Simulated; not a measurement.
**Zn3C: a trial structure relaxed**

Where does this trial cell of Zn3C go when cell and atoms are let free?

Computed with an electronic-structure code (DFT PBE, scalar-relativistic, plane waves, PAW, unless a step's input says otherwise).

1 further run of the same task is left out (it didn't finish).

### 1 The system as given

Symmetry: P-6m2, No. 187, hexagonal system. Conventional cell: a = 2.602 Å, b = 2.602 Å, c = 8.269 Å, α = 90.00°, β = 90.00°, γ = 120.00°. Zn (site symmetry -6m2) has 12 Zn at 2.56 to 2.60 Å as nearest neighbours. Zn (site symmetry 3m) has 3 C at 2.55 Å and 9 Zn at 2.56 to 2.60 Å as nearest neighbours. C (site symmetry -6m2) is surrounded by 6 Zn at 2.55 Å and 6 C at 2.60 Å.

Structure file:

```
CELL_PARAMETERS angstrom
2.60157 0.00000 0.00000
-1.30078 2.25303 0.00000
0.00000 0.00000 8.26940
ATOMIC_POSITIONS crystal
Zn 0.66667 0.33333 0.50000
Zn 0.33333 0.66667 0.24917
Zn 0.33333 0.66667 0.75083
C 0.66667 0.33333 0.00000
```

The cell is invented: species swapped into a database cell of Tc3Os (P-6m2, No. 187), with Zn on the Tc sites and C on the Os sites. The dimensions are guesses.

### 2 The guess as it stands, on a coarse mesh

Contents of input.yaml:

```yaml
crystal:
  lattice:
    - [2.60156933, 0.0, 0.0]
    - [-1.30078467, 2.25302513, 0.0]
    - [0.0, 0.0, 8.26939679]
  atoms:
    - { symbol: Zn, position: [0.66666667, 0.33333333, 0.5] }
    - { symbol: Zn, position: [0.33333333, 0.66666667, 0.24916671] }
    - { symbol: Zn, position: [0.33333333, 0.66666667, 0.75083329] }
    - { symbol: C, position: [0.66666667, 0.33333333, 0.0] }
basis:
  ecutwfc: 420
kpoints:
  mp_grid: { grid: [6, 6, 2] }
hamiltonian:
  xc: pbe
scf:
  occupations: { method: gaussian, width: 0.1 }
  lower_state_search: "off"
output:
  forces: true
  stress: true
  eigenvalues: true
```

Launch:

```console
$ dft run input.yaml --threads 1 --pin off --max-ram 2560MiB --backend cpu --events-out ev --progress --plain --runs-dir out
```

Standard output, cut to the lines that bear on the results:

```text
Warning: RAYON_NUM_THREADS=1 ignored (pool sized by the plan → 1); use --threads N
[...]
Pseudopotentials: kind: paw
Pseudopotential: Zn, paw, valence charge 12, recommended cutoff 420 eV (normal), Zn.paw
Pseudopotential: C, paw, valence charge 4, recommended cutoff 420 eV (normal), C.paw
Functional definition: PBE
[...]
Crystal: 4 atoms, lattice volume = 48.470 Å³
Basis set: ecut = 420 eV, 957 PW (Γ), exchange–correlation on 36×36×120 points (8 copies of the dense FFT grid, shifted against one another)
Bands: 24, of which v1, the nominal top of the filled ones, is band 20 counted from 1 (19 counted from 0)
Symmetry: 12 space group operations
Space group: P-6m2 (ITA 187), of the structure as read, at distance tolerance 3.6e-5 Å
[...]
SCF converged after 8 iterations
Free energy (F): -10202.944288 eV
[...]
E sigma→0 (E₀):  -10202.933664 eV
Entropy (-TS):   -0.021249 eV (-5.312 meV/atom)
Fermi energy:    12.366555 eV
[...]
--- Forces (eV/Å), atoms counted from 1 ---
  atom   1  Zn    -0.00000000    -0.00000000     0.00000000
  atom   2  Zn     0.00000000     0.00000000    -1.76176807
  atom   3  Zn     0.00000000     0.00000000     1.76176807
  atom   4  C      0.00000000     0.00000000     0.00000000
[...]
--- Stress (GPa, compression-positive) ---
       11.587952       0.000000       0.000000
        0.000000      11.587952       0.000000
        0.000000       0.000000       7.797321
  P = ⅓ Tr σ = 10.3244 GPa (103.244 kbar)
--- Band table (eV; the first three rows and the last of 14) ---
[... band rows left out ...]
[...]
```

It took 1.9 s on 1 thread of Arm Neoverse V1, shared host; peak memory 0.27 GiB.

From the probe: pressure 10.3 GPa, largest force 1.76 eV/Å, gap on this mesh none (metal). A cheap, loose relaxation comes first.

### 3 Spin check on a coarse mesh

input.yaml, as its differences from that of step 2:

```diff
@@ -9,3 +9,3 @@
     - { symbol: Zn, position: [0.33333333, 0.66666667, 0.75083329] }
-    - { symbol: C, position: [0.66666667, 0.33333333, 0.0] }
+    - { symbol: C, position: [0.66666667, 0.33333333, 0.0], spin: 1.0 }
 basis:
@@ -23 +23,4 @@
   eigenvalues: true
+  populations: true
+magnetization:
+  spin_polarized: true
```

Launch:

```console
$ dft run input.yaml --threads 1 --pin off --max-ram 2560MiB --backend cpu --events-out ev --progress --plain --runs-dir out
```

Standard output, cut to the lines that bear on the results:

```text
[...]
SCF converged after 28 iterations
Magnetization: 0.0520 μB (20.0260 up, 19.9740 down)
Absolute magnetization: 0.0520 μB (∫|ρ↑−ρ↓|, with the PAW one-centre terms)
Spin contamination: 0.0001 ħ² per cell (⟨S²⟩ above its minimum at these occupations)
[...]
        0.000000      11.584294       0.000000
        0.000000       0.000000       7.802998
  P = ⅓ Tr σ = 10.3239 GPa (103.239 kbar)
--- Band table (eV; the first three rows and the last of 28) ---
[... band rows left out ...]
[...]
--- Löwdin populations: 4 sites ---
  site symbol       q [e]    m [muB]
     0     Zn     11.3736     0.0037
     1     Zn     11.2179     0.0032
     2     Zn     11.2179     0.0032
     3      C      4.8551     0.0270
  spilling = 0.033388 (of n_electrons = 40.000000)
```

Wall time 12 s (1 thread of Arm Neoverse V1, shared host); peak memory 0.29 GiB.

Site by site:

| atom | Löwdin electrons |
| --- | --- |
| Zn1 | 11.37 |
| Zn2 | 11.22 |
| Zn3 | 11.22 |
| C4 | 4.86 |

The Löwdin counts miss 1.34 of the 40 electrons, which the atomic orbitals do not span, so they are no charges.

The same cell is solved with trial moments on C. The largest site moment that stays is 0.02 μB and the cell's total 0.05 μB. The workflow keeps spin only above 0.25 μB on a site, so the next run goes without spin.

(Part 1 of 3 ends here.)
